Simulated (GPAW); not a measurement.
AlSn:

```
Sn Al
1.0
     4.19811    0.00000    0.00000
    -2.09905    3.63567    0.00000
     0.00000    0.00000    3.30685
Sn Al
1 1
Direct
  0.33333 0.66667 0.50000
  0.00000 0.00000 0.00000
```

The cell comes from a database or a generator and needn't be the stable form of this composition.

| Quantity | Value |
| --- | --- |
| Program | GPAW 26.7.0 |
| Task | relaxation of cell and atoms |
| Functional | PBEsol |
| Potentials or basis | PAW data sets generated in the run's folder for this functional |
| Cutoff | 600 eV |
| Basis | pw |
| k mesh | 6 × 6 × 7 |
| Occupations | fermi-dirac, width 0.05 eV |
| Spin | no spin polarisation |

At the start: pressure -2.4 GPa; volume 25.24 Å³/atom.

Question: How do energy, volume and symmetry change on relaxing?

Answer: Over 6 steps the energy falls by 16.3 meV/atom and the volume is 24.27 Å³/atom (-3.8 %); space group P-6m2 (No. 187, to 0.05 Å).

Step by step:
```tsv
step	energy change (eV)	largest force (eV/Å)	pressure (GPa)	volume (Å³)
1	0.0000	0.0000	-2.37	50.47
2	-0.0100	0.0000	-1.93	50.07
3	-0.0322	0.0000	0.30	48.27
4	-0.0324	0.0000	0.13	48.39
5	-0.0324	0.0000	0.08	48.44
6	-0.0325	0.0000	-0.01	48.54
```

Final structure:
```cif
data_structure
_symmetry_space_group_name_H-M 'P 1'
_symmetry_Int_Tables_number 1
_cell_length_a 4.1879
_cell_length_b 4.1879
_cell_length_c 3.1956
_cell_angle_alpha 90.000
_cell_angle_beta 90.000
_cell_angle_gamma 120.000
_cell_volume 48.54
loop_
_atom_site_label
_atom_site_type_symbol
_atom_site_fract_x
_atom_site_fract_y
_atom_site_fract_z
_atom_site_occupancy
Sn1 Sn 0.33333 0.66667 0.50000 1
Al1 Al 0.00000 0.00000 0.00000 1
```

Caveat: the real-space grid changes only in steps as the cell moves.

The PBEsol cell relaxation behind this (2 atoms in its input) took 70 s on one thread of Arm Neoverse V1. The host was shared with other jobs.
